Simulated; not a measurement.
**Ba2HN: response to strain**

Aim: deform Ba2HN (equal xx and yy strain of -2 %) and compute stress, forces and field gradients with LAPW, PAW and all-electron datasets made for the crystal.

Program: an electronic-structure code. Level of theory: DFT PBEsol, scalar-relativistic. These are calculated values, not measurements.

### 1 The structure to begin with

Symmetry: R-3m, No. 166, trigonal system. The conventional cell has a = 4.026 Å, b = 4.026 Å, c = 20.493 Å, α = 90.00°, β = 90.00°, γ = 120.00°. Ba (site symmetry 3m) is surrounded by 3 N at 2.77 Å and 3 H at 3.01 Å. H (site symmetry -3m) is surrounded by 6 Ba at 3.01 Å. N (site symmetry -3m) is surrounded by 6 Ba at 2.77 Å.

Structure file:

```cif
data_structure
_symmetry_space_group_name_H-M 'R-3m:H'
_symmetry_Int_Tables_number 166
_cell_length_a 4.0260
_cell_length_b 4.0260
_cell_length_c 20.4930
_cell_angle_alpha 90.000
_cell_angle_beta 90.000
_cell_angle_gamma 120.000
_cell_volume 287.66
loop_
_atom_site_label
_atom_site_type_symbol
_atom_site_symmetry_multiplicity
_atom_site_Wyckoff_symbol
_atom_site_fract_x
_atom_site_fract_y
_atom_site_fract_z
_atom_site_occupancy
Ba1 Ba 6 c 0.33333 0.66667 0.90671 1
H1 H 3 a 0.00000 0.00000 0.00000 1
N1 N 3 b 0.66667 0.33333 0.83333 1
```

The file gives the conventional cell by its symmetry; the runs use the cell typed in the input.

Atoms are numbered in the order of the input: Ba1, Ba2, H3, N4.

### 2 The deformed structure

Space group R-3m before, R-3m after.

### 3 Full-potential LAPW

Contents of input.yaml:

```yaml
crystal:
  lattice:
    - [1.9727403658, 1.1389621812, 6.831]
    - [-1.9727403658, 1.1389621812, 6.831]
    - [0.0, -2.2779243625, 6.831]
  atoms:
    - { symbol: Ba, position: [0.24004, 0.24004, 0.24004] }
    - { symbol: Ba, position: [0.75996, 0.75996, 0.75996] }
    - { symbol: H, position: [0.0, 0.0, 0.0] }
    - { symbol: "N", position: [0.5, 0.5, 0.5] }
kpoints:
  mp_grid: { grid: [9, 9, 9] }
  band_path:
    path:
      - [0.0, 0.0, 0.0]
      - [0.5, 0.5, 0.5]
      - [0.8147997763, 0.1852002237, 0.5]
      - [0.5, -0.1852002237, 0.1852002237]
      - [0.5, 0.0, 0.0]
      - [0.0, 0.0, 0.0]
      - [0.3426001118, -0.3426001118, 0.0]
      - [0.6573998882, 0.0, 0.3426001118]
      - [0.5, 0.0, 0.5]
    npoints: 5
scf:
  occupations: { method: fermi_dirac, width: 0.01 }
hamiltonian:
  xc: pbesol
  pseudopotentials: { kind: all_electron, lapw: { basis_error: 0.001 } }
output:
  forces: true
  stress: true
  eigenvalues: true
```

The run is started by

```sh
dft run input.yaml --threads 1 --pin off --max-ram 4096MiB --backend cpu --events-out ev --progress --plain --runs-dir out
```

Log:

```text
LAPW: plane waves up to 7.120 Å⁻¹, error target 1.0e-3 eV per atom; small_component_spin mean_spin; H in spheres of 1.462 Å, 1 of its electrons in bands, Dirac shells []; N in spheres of 1.268 Å, 5 of its electrons in bands, Dirac shells []; Ba in spheres of 1.462 Å, 28 of its electrons in bands, Dirac shells []
Engine: dft
Pseudopotentials: kind: all_electron
Pseudopotential: Ba, LAPW, valence charge 28, Koelling and Harmon's equation, gaussian nucleus
Pseudopotential: H, LAPW, valence charge 1, Koelling and Harmon's equation, gaussian nucleus
Pseudopotential: N, LAPW, valence charge 5, Koelling and Harmon's equation, gaussian nucleus
Functional definition: PBEsol
  exchange = pbesol_x
  correlation = pbesol_c
Crystal: 4 atoms, lattice volume = 92.090 Å³
Basis set: ecut = 193.13421289686374 eV, 561 PW (Γ), FFT grids on a1−a3, a2−a3, a3, exchange–correlation at level 2
Bands: 38, of which v1, the nominal top of the filled ones, is band 31 counted from 1 (30 counted from 0)
Symmetry: 12 space group operations
Space group: R-3m (ITA 166), of the structure as read, at distance tolerance 4.5e-5 Å
k-points: 85 of 729
Non-local potential: Ba, projectors of the file, none
Non-local potential: H, projectors of the file, none
Non-local potential: N, projectors of the file, none
Initial density: superposition of atomic densities (chi_scale 0.1, normalization cell, long waves kept (reshape's long-wave potential 0.18 eV rms))
Initial wavefunctions: plane waves of lowest kinetic energy (no species holds an atomic orbital)
Functional: x = pbesol(κ = 0.804, μ = 0.12345679012345678), c = pbesol(β = 0.046)
iter 1 solved again at ethr=1.88e-2 eV; its pass at ethr=1.00e-1 eV (dr2=1.16e1 eV) is discarded
SCF iter   1: F=—  HF=-444078.308003 eV  |F-HF|=—  |Δ(HF+E_count)|=         —  Δρ=6.62e-2  dr2=1.16e1  ethr=1.88e-2  ⟨swp⟩=2.0  Hψ=21863  notcnv=0
preconditioner: auto → Resta (q_TF=auto, 2.554 Å⁻¹)  ε∞=2.9  [insulator: Δε(μ)=2.844 eV  Ē_g=12.999 eV  σ=0.010 eV  W_gap=1.00  n_scr=28 (ndim 8)  ℏωp=18.1 eV  f_vac=0.000  D(μ)=0.00/eV (n_scr^D=0)  ε∞_Penn≈2.9]
SCF iter   2: F=—  HF=-444075.671747 eV  |F-HF|=—  |Δ(HF+E_count)|=    2.64e0  Δρ=3.96e-2  dr2=2.96e0  ethr=1.87e-2  ⟨swp⟩=3.1  Hψ=10955  notcnv=0
preconditioner: auto → Kerker (q_TF=auto, 2.554 Å⁻¹)  [metal: Δε(μ)=0.011 eV  Ē_g=11.658 eV  σ=0.010 eV  W_gap=0.27  n_scr=28 (ndim 8)  ℏωp=18.1 eV  f_vac=0.000  D(μ)=4.16/eV (n_scr^D=36)]
SCF iter   3: F=—  HF=-444073.817571 eV  |F-HF|=—  |Δ(HF+E_count)|=    1.85e0  Δρ=2.62e-2  dr2=2.21e0  ethr=4.77e-3  ⟨swp⟩=3.0  Hψ=11848  notcnv=0
SCF iter   4: F=—  HF=-444073.373529 eV  |F-HF|=—  |Δ(HF+E_count)|=   4.44e-1  Δρ=8.89e-3  dr2=3.27e-1  ethr=3.56e-3  ⟨swp⟩=2.8  Hψ=10413  notcnv=0
SCF iter   5: F=—  HF=-444073.347195 eV  |F-HF|=—  |Δ(HF+E_count)|=         —  Δρ=4.40e-3  dr2=9.53e-2  ethr=5.27e-4  ⟨swp⟩=3.0  Hψ=11181  notcnv=0
the basis was enlarged: its passes take 5.9 MiB over the memory plan, 1 of 1 planned eigensolver slots
iter 6 solved again at ethr=1.44e-5 eV; its pass at ethr=1.54e-4 eV (dr2=8.94e-3 eV) is discarded
SCF iter   6: F=—  HF=-444073.335903 eV  |F-HF|=—  |Δ(HF+E_count)|=   1.13e-2  Δρ=1.53e-3  dr2=8.92e-3  ethr=1.44e-5  ⟨swp⟩=2.0  Hψ=18339  notcnv=0
SCF iter   7: F=—  HF=-444073.336128 eV  |F-HF|=—  |Δ(HF+E_count)|=   2.24e-4  Δρ=7.75e-4  dr2=4.77e-3  ethr=1.44e-5  ⟨swp⟩=2.0  Hψ=10965  notcnv=0
SCF iter   8: F=—  HF=-444073.335691 eV  |F-HF|=—  |Δ(HF+E_count)|=   4.37e-4  Δρ=8.97e-4  dr2=2.78e-3  ethr=7.70e-6  ⟨swp⟩=2.3  Hψ=10994  notcnv=0
SCF iter   9: F=—  HF=-444073.335127 eV  |F-HF|=—  |Δ(HF+E_count)|=   5.63e-4  Δρ=3.31e-4  dr2=2.93e-4  ethr=4.48e-6  ⟨swp⟩=2.2  Hψ=10948  notcnv=0
SCF iter  10: F=—  HF=-444073.335076 eV  |F-HF|=—  |Δ(HF+E_count)|=   5.14e-5  Δρ=5.47e-5  dr2=4.56e-6  ethr=4.73e-7  ⟨swp⟩=2.8  Hψ=10490  notcnv=0
SCF iter  11: F=—  HF=-444073.335085 eV  |F-HF|=—  |Δ(HF+E_count)|=   9.51e-6  Δρ=3.40e-5  dr2=1.81e-6  ethr=7.35e-9  ⟨swp⟩=3.0  Hψ=10563  notcnv=0
SCF iter  12: F=—  HF=-444073.335086 eV  |F-HF|=—  |Δ(HF+E_count)|=   7.27e-7  Δρ=2.69e-5  dr2=2.01e-6  ethr=2.91e-9  ⟨swp⟩=3.0  Hψ=10792  notcnv=0
SCF iter  13: F=—  HF=-444073.335086 eV  |F-HF|=—  |Δ(HF+E_count)|=   4.79e-7  Δρ=1.39e-5  dr2=5.64e-7  ethr=2.91e-9  ⟨swp⟩=2.0  Hψ=10370  notcnv=0
SCF iter  14: F=-444073.335086 eV  HF=-444073.335086 eV  |F-HF|=2.05e-8  |Δ(HF+E_count)|=   1.64e-7  Δρ=2.62e-6  dr2=1.77e-8  ethr=9.10e-10  ⟨swp⟩=2.8  Hψ=10485  notcnv=0
SCF 1 converged in 14 iterations: F = -444073.335086 eV  dr2 = 1.77e-8
NSCF: frozen V_eff on 41 k-points
SCF converged after 14 iterations
Free energy (F): -444073.335086 eV
Harris-Foulkes:  -444073.335086 eV  (|F-HF|=2.05e-8)
Internal energy: -444073.335086 eV  (E = F + TS)
E sigma→0 (E₀):  -444073.335086 eV
Fermi energy:    11.079785 eV
--- Per-component energies (eV) ---
  E_band       = -4294.782240
  E_kinetic    = 473028.354763
  E_xc         = -10804.302485
  E_electrostatic = -906297.387364  (all electrons and nuclei)
  E_smearing   = -0.000000  (= −TS)
  E_closure    = 0.000000  (closes the sum)
  E_atoms      = -444054.751380  (free atoms, spherical and without spin; not in F)
  Σ components = -444073.335086   (vs F -444073.335086, Δ=0.00e0)
  Basis errors (estimates in eV, not in F): energy 3.3e-4 per atom: plane waves 2.9e-4 (1.6e-4 summed), levels above the bands 2.7e-213, relativity 2.2e-8, radial functions 4.3e-5, core shells 6.1e-7; eigenvalues (radial functions only) 1.6e-5; not estimated: angular momenta, meshes, grids; target (lapw.basis_error) 1.0e-3; muffin-tin radii H 1.462 Å, N 1.268 Å, Ba 1.462 Å
--- Forces (eV/Å), atoms counted from 1 ---
  atom   1  Ba     0.00000000     0.00000000    -0.08030543
  atom   2  Ba     0.00000000    -0.00000000     0.08030543
  atom   3  H      0.00000000     0.00000000    -0.00000000
  atom   4  N      0.00000000     0.00000000     0.00000000
  max |Σ_I F_I| component: 5.26e-31 eV/Å
--- Stress (GPa, compression-positive) ---
       -0.009544       0.000000       0.000000
        0.000000      -0.009544       0.000000
        0.000000       0.000000      -0.406035
  P = ⅓ Tr σ = -0.1417 GPa (-1.417 kbar)
--- Band table (eV; the first three rows and the last of 85) ---
  k-point 0: bands = ["-225.5529", "-225.5529", "-162.7721", "-162.7721", "-162.7694", "-162.7694", "-162.7694", "-162.7694", "-71.7069", "-71.7069", "-71.7050", "-71.7050", "-71.7050", "-71.7050", "-71.6936", "-71.6936", "-71.6936", "-71.6936", "-16.2626", "-16.0673", "-2.9209", "-0.9578", "-0.9578", "-0.8976", "-0.8329", "-0.8329", "0.7617", "7.7030", "8.9557", "9.8483", "9.8483", "13.6927", "13.7053", "14.2218", "14.2218", "15.4014", "15.6938", "15.6938"]
  k-point 1: bands = ["-225.5529", "-225.5529", "-162.7721", "-162.7721", "-162.7694", "-162.7694", "-162.7694", "-162.7694", "-71.7069", "-71.7069", "-71.7050", "-71.7050", "-71.7050", "-71.7050", "-71.6936", "-71.6936", "-71.6936", "-71.6936", "-16.2410", "-16.0568", "-2.8755", "-1.1586", "-1.0487", "-1.0057", "-0.8931", "-0.8526", "0.8845", "7.6714", "9.1758", "9.9107", "10.0199", "13.2787", "13.8055", "14.0167", "14.3705", "14.7759", "15.4173", "15.6924"]
  k-point 2: bands = ["-225.5529", "-225.5529", "-162.7721", "-162.7721", "-162.7694", "-162.7694", "-162.7694", "-162.7694", "-71.7069", "-71.7069", "-71.7050", "-71.7050", "-71.7050", "-71.7050", "-71.6937", "-71.6936", "-71.6936", "-71.6936", "-16.1841", "-16.0316", "-2.7959", "-1.5844", "-1.3868", "-1.1155", "-0.9377", "-0.9105", "0.9950", "7.7777", "9.5943", "10.0428", "10.1388", "12.7334", "13.3574", "13.9285", "14.7315", "14.8372", "15.3393", "16.1290"]
  k-point 84: bands = ["-225.5529", "-225.5529", "-162.7721", "-162.7721", "-162.7694", "-162.7694", "-162.7694", "-162.7694", "-71.7069", "-71.7069", "-71.7050", "-71.7050", "-71.7050", "-71.7050", "-71.6936", "-71.6936", "-71.6936", "-71.6936", "-16.2174", "-16.0819", "-2.7183", "-1.3545", "-1.0745", "-1.0009", "-0.9655", "-0.8579", "1.0088", "7.7194", "9.6095", "9.8225", "9.9237", "12.5300", "13.1155", "14.4111", "14.5702", "15.1940", "15.3478", "15.7410"]
```

Run time: 50 s. Hardware: 1 thread of Intel Xeon Platinum 8488C (Sapphire Rapids), shared host; peak memory 0.7 GiB.

Read from it: pressure -0.14 GPa; gap 0.92 eV, indirect from T–H2 to F; largest force 0.080 eV/Å.

### 4 PAW with frozen cores

Contents of input.yaml:

```yaml
crystal:
  lattice:
    - [1.9727403658, 1.1389621812, 6.831]
    - [-1.9727403658, 1.1389621812, 6.831]
    - [0.0, -2.2779243625, 6.831]
  atoms:
    - { symbol: Ba, position: [0.24004, 0.24004, 0.24004] }
    - { symbol: Ba, position: [0.75996, 0.75996, 0.75996] }
    - { symbol: H, position: [0.0, 0.0, 0.0] }
    - { symbol: "N", position: [0.5, 0.5, 0.5] }
kpoints:
  mp_grid: { grid: [9, 9, 9] }
scf:
  occupations: { method: fermi_dirac, width: 0.01 }
hamiltonian:
  xc: pbesol
  pseudopotentials: { kind: paw }
output:
  forces: true
  stress: true
  eigenvalues: true
  efg: { contact_densities: true }
  write_density: true
  write_potential: true
  elf: true
  volumetric_format: npy
```

The run is started by

```sh
dft run input.yaml --threads 1 --pin off --max-ram 4096MiB --backend cpu --events-out ev --progress --plain --runs-dir out
```

Log:

```text
basis.fft_grid_basis auto: the FFT boxes are laid along the combinations [[1, -1, 0], [0, 1, 0], [0, -1, 1]] of the cell's own vectors, 3.945, 7.201 and 3.945 Å long. The dense box has 27×50×27 points. Along the cell's own vectors, as sized, it would have 50×50×50, 3.43 times as many. Of the 12 symmetry operations that the crystal satisfies within crystal.symmetry.tolerance (time reversal apart; of a slab, those that keep its plane) the dense box along the cell's own vectors carries 12, and the one as laid loses 8 of those. basis.fft_grid_basis: typed keeps the cell's own vectors: state it where this run's energies or levels are differenced outside the engine with another run's, or held beside a run that keeps those vectors. Those combinations have planes normal to reciprocal vector 3, as the cell's own vectors have. Each planar average written beside output.write_density, output.write_potential has a row for each plane of the box: 27. The volumetric files lie along those combinations, not along the cell's own vectors: a cube or XSF file states them, and fields.json those of NumPy files.
Ba: output.efg is read without spin–orbit coupling, which moves field gradients at and beside such atoms by some per cent and up to a factor of two; PAW files take it under magnetization.noncollinear and magnetization.spin_orbit
[... 1 set-up line as earlier in the session ...]
Pseudopotentials: kind: paw
Pseudopotential: Ba, paw, valence charge 10, recommended cutoff 420 eV (normal)
Pseudopotential: H, paw, valence charge 1, recommended cutoff 420 eV (normal)
Pseudopotential: N, paw, valence charge 5, recommended cutoff 420 eV (normal)
[... 3 set-up lines as earlier in the session ...]
Crystal: 4 atoms, lattice volume = 92.090 Å³
Basis set: ecut = 420 eV, 1805 PW (Γ), FFT grids on a1−a2, a2, −a2+a3, exchange–correlation on 54×100×54 points (8 copies of the dense FFT grid, shifted against one another)
Bands: 17, of which v1, the nominal top of the filled ones, is band 13 counted from 1 (12 counted from 0)
[... 2 set-up lines as earlier in the session ...]
k-points: 85 of 729
Non-local potential: Ba, projectors of the file, l = 0: 3, l = 1: 2, l = 2: 2, l = 3: 2
Non-local potential: H, projectors of the file, l = 0: 2, l = 1: 1
Non-local potential: N, projectors of the file, l = 0: 2, l = 1: 2, l = 2: 1
PAW form: soft (Blöchl's): semilocal exchange-correlation on the pseudo side does not see the compensation charge
PAW frozen core: Ba, regenerated for the run's functional, and the local potential with it (the file was generated under x = pbe(κ = 0.804, μ = 0.2195149727645171), c = pbe(β = 0.06672455060314922))
PAW frozen core: N, regenerated for the run's functional, and the local potential with it (the file was generated under x = pbe(κ = 0.804, μ = 0.2195149727645171), c = pbe(β = 0.06672455060314922))
PAW one-centre angular grid: Ba, 194 points (default); XC on 64 Gauss nodes
PAW one-centre angular grid: H, 110 points (default); XC on 64 Gauss nodes
PAW one-centre angular grid: N, 110 points (default); XC on 64 Gauss nodes
Initial density: superposition of atomic densities (neutral atoms: chi_scale 0, normalization atom), corrected by the library's trained network
Initial wavefunctions: pseudopotential atomic-orbital guess
[... 1 set-up line as earlier in the session ...]
SCF iter   1: F=—  HF=-12121.672479 eV  |F-HF|=—  |Δ(HF+E_count)|=         —  Δρ=9.27e-3  dr2=1.07e-1  ethr=1.77e-3  ⟨swp⟩=7.4  Hψ=8949  notcnv=0
preconditioner: auto → none  [insulator: Δε(μ)=0.850 eV  Ē_g=10.800 eV  σ=0.010 eV  W_gap=1.00  n_scr=16 (ndim 8)  ℏωp=18.1 eV  f_vac=0.000  D(μ)=0.00/eV (n_scr^D=0)  ε∞_Penn≈3.8]
SCF iter   2: F=—  HF=-12121.654810 eV  |F-HF|=—  |Δ(HF+E_count)|=   1.77e-2  Δρ=1.76e-3  dr2=2.81e-3  ethr=4.13e-4  ⟨swp⟩=2.4  Hψ=2730  notcnv=0
SCF iter   3: F=—  HF=-12121.654627 eV  |F-HF|=—  |Δ(HF+E_count)|=   1.83e-4  Δρ=7.64e-4  dr2=4.03e-4  ethr=1.08e-5  ⟨swp⟩=4.0  Hψ=2834  notcnv=0
SCF iter   4: F=—  HF=-12121.654752 eV  |F-HF|=—  |Δ(HF+E_count)|=   1.25e-4  Δρ=2.36e-4  dr2=1.25e-4  ethr=1.55e-6  ⟨swp⟩=2.2  Hψ=2460  notcnv=0
SCF iter   5: F=—  HF=-12121.654742 eV  |F-HF|=—  |Δ(HF+E_count)|=   9.94e-6  Δρ=5.59e-5  dr2=1.63e-6  ethr=4.82e-7  ⟨swp⟩=2.0  Hψ=2178  notcnv=0
SCF iter   6: F=—  HF=-12121.654752 eV  |F-HF|=—  |Δ(HF+E_count)|=   1.03e-5  Δρ=6.85e-6  dr2=5.85e-8  ethr=3.85e-10  ⟨swp⟩=8.8  Hψ=12114  notcnv=0
SCF iter   7: F=-12121.654752 eV  HF=-12121.654752 eV  |F-HF|=1.77e-9  |Δ(HF+E_count)|=   2.36e-8  Δρ=1.80e-6  dr2=2.22e-9  ethr=2.25e-10  ⟨swp⟩=6.0  Hψ=9086  notcnv=0
SCF 1 converged in 7 iterations: F = -12121.654752 eV  dr2 = 2.22e-9
SCF converged after 7 iterations
Free energy (F): -12121.654752 eV
Harris-Foulkes:  -12121.654752 eV  (|F-HF|=1.77e-9)
Internal energy: -12121.654752 eV  (E = F + TS)
E sigma→0 (E₀):  -12121.654752 eV
Fermi energy:    8.549205 eV
--- Per-component energies (eV) ---
  E_band       = -71.097327
  E_kinetic    = 479.890187
  E_local      = -884.865984  (includes V_loc(G=0)·N_el)
  E_nonlocal   = 164.436545
  E_hartree    = 311.295188
  E_xc         = -403.243353
  E_vxc        = -360.320843  (∫ρ·V_xc dr)
  E_paw        = -10403.293739  (= ΣΔE_a)
  E_vpaw       = -92.827385  (= ΣTr[D̂ρ^β])
  E_aug_tail   = -0.000974  (compensation charges beyond the density's cutoff)
  E_ewald      = -1386.203588
  E_core_change = 0.330965  (= ΣΔE_core)
  E_smearing   = -0.000000  (= −TS)
  E_closure    = 0.000000  (closes the sum)
  Σ components = -12121.654752   (vs F -12121.654752, Δ=0.00e0)
--- Forces (eV/Å), atoms counted from 1 ---
  atom   1  Ba     0.00000000     0.00000000    -0.08197293
  atom   2  Ba     0.00000000    -0.00000000     0.08197293
  atom   3  H     -0.00000000    -0.00000000    -0.00000000
  atom   4  N     -0.00000000    -0.00000000     0.00000000
  max |Σ_I F_I| component: 2.10e-30 eV/Å
--- Stress (GPa, compression-positive) ---
       -0.017028       0.000000       0.000000
        0.000000      -0.017028       0.000000
        0.000000       0.000000      -0.415230
  P = ⅓ Tr σ = -0.1498 GPa (-1.498 kbar)
--- PAW observables at the nuclei: V_zz in 10²¹ V/m², potentials from the cell's mean, atoms counted from 1 ---
  atom   1  Ba V_zz =    +1.686700   η = 0.0000   by run symmetry: allowed
            electrostatic potential = -9624.122687 V   contact ρ = 2062656.707947 e/Å³
  atom   2  Ba V_zz =    +1.686700   η = 0.0000   by run symmetry: allowed
            electrostatic potential = -9624.122687 V   contact ρ = 2062656.707947 e/Å³
  atom   3  H  V_zz =    +0.037527   η = 0.0000   by run symmetry: allowed
            electrostatic potential = -45.477836 V   contact ρ = 2.511969 e/Å³
  atom   4  N  V_zz =    +0.300329   η = 0.0000   by run symmetry: allowed
            electrostatic potential = -517.810577 V   contact ρ = 1407.185999 e/Å³
--- Band table (eV; the first three rows and the last of 85) ---
  k-point 0: bands = ["-18.7922", "-18.5969", "-5.4517", "-3.4875", "-3.4875", "-3.4276", "-3.3627", "-3.3627", "-1.7693", "5.1713", "6.4254", "7.3180", "7.3180", "11.1616", "11.1742", "11.6916", "11.6916"]
  k-point 1: bands = ["-18.7707", "-18.5864", "-5.4064", "-3.6884", "-3.5786", "-3.5354", "-3.4230", "-3.3825", "-1.6465", "5.1399", "6.6455", "7.3804", "7.4895", "10.7479", "11.2745", "11.4858", "11.8402"]
  k-point 2: bands = ["-18.7138", "-18.5612", "-5.3267", "-4.1143", "-3.9167", "-3.6453", "-3.4676", "-3.4403", "-1.5361", "5.2463", "7.0640", "7.5125", "7.6085", "10.2028", "10.8262", "11.3973", "12.2010"]
  k-point 84: bands = ["-18.7471", "-18.6116", "-5.2491", "-3.8845", "-3.6044", "-3.5307", "-3.4954", "-3.3877", "-1.5221", "5.1878", "7.0793", "7.2922", "7.3933", "9.9984", "10.5848", "11.8804", "12.0400"]
```

It took 8.7 s on 1 thread of Intel Xeon Platinum 8488C (Sapphire Rapids), shared host; peak memory 0.54 GiB.

Result: pressure -0.15 GPa; gap on the k mesh 1.01 eV (an odd mesh misses the zone boundary); largest force 0.082 eV/Å; Vzz Ba1 1.69 (η = 0.00), H3 0.04 (η = 0.00), N4 0.30 (η = 0.00) (10²¹ V/m²).

The fields are shown in the conventional cell of this run's space group, carried over from its grid by interpolation.

Density in a lattice plane of the grid's cell (edges 3.95 and 20.49 Å, at 0.000 of the third edge), which holds Ba and H and N.

Ten even steps from '0' (0.02 e/Å³) to '9' (3.48 e/Å³):
```
000000
000100
000000
310001
130003
000000
000000
000000
000000
930003
000000
000000
000000
000000
130003
310001
000000
000100
000000
400000
```
Columns run along the first of these edges and rows up along the second, over one cell in 6 and 20 even steps from the bottom left corner. Atoms in the plane (fractional): Ba at (1.00, 0.24), Ba at (0.00, 0.76), H at (0.00, 0.00), N at (0.00, 0.50).

ELF in the same plane.

Ten even steps from ' ' (0.00) to '@' (1.00):
```
##::..--..::
    --++--  
    ::::::  
%%##..==..##
  ##==  ==##
**==  ::  ==
    ..::..  
    --**--  
##==..++..==
  %%--  --%%
##==..++..==
    --**--  
    ..::..  
**==  ::  ==
  ##==  ==##
%%##..==..##
    ::::::  
    --++--  
##::..--..::
@@@@--  --@@
```
Columns run along the first of these edges and rows up along the second, over one cell in 6 and 20 even steps from the bottom left corner. Atoms in the plane (fractional): Ba at (1.00, 0.24), Ba at (0.00, 0.76), H at (0.00, 0.00), N at (0.00, 0.50).

Both are smooth fields of the valence electrons: close to the nuclei they are not physical.

The highest ELF values outside the cores: 1.00 at H; 0.83 in the shell around N, 0.7 Å from N.

(Part 1 of 2 ends here.)
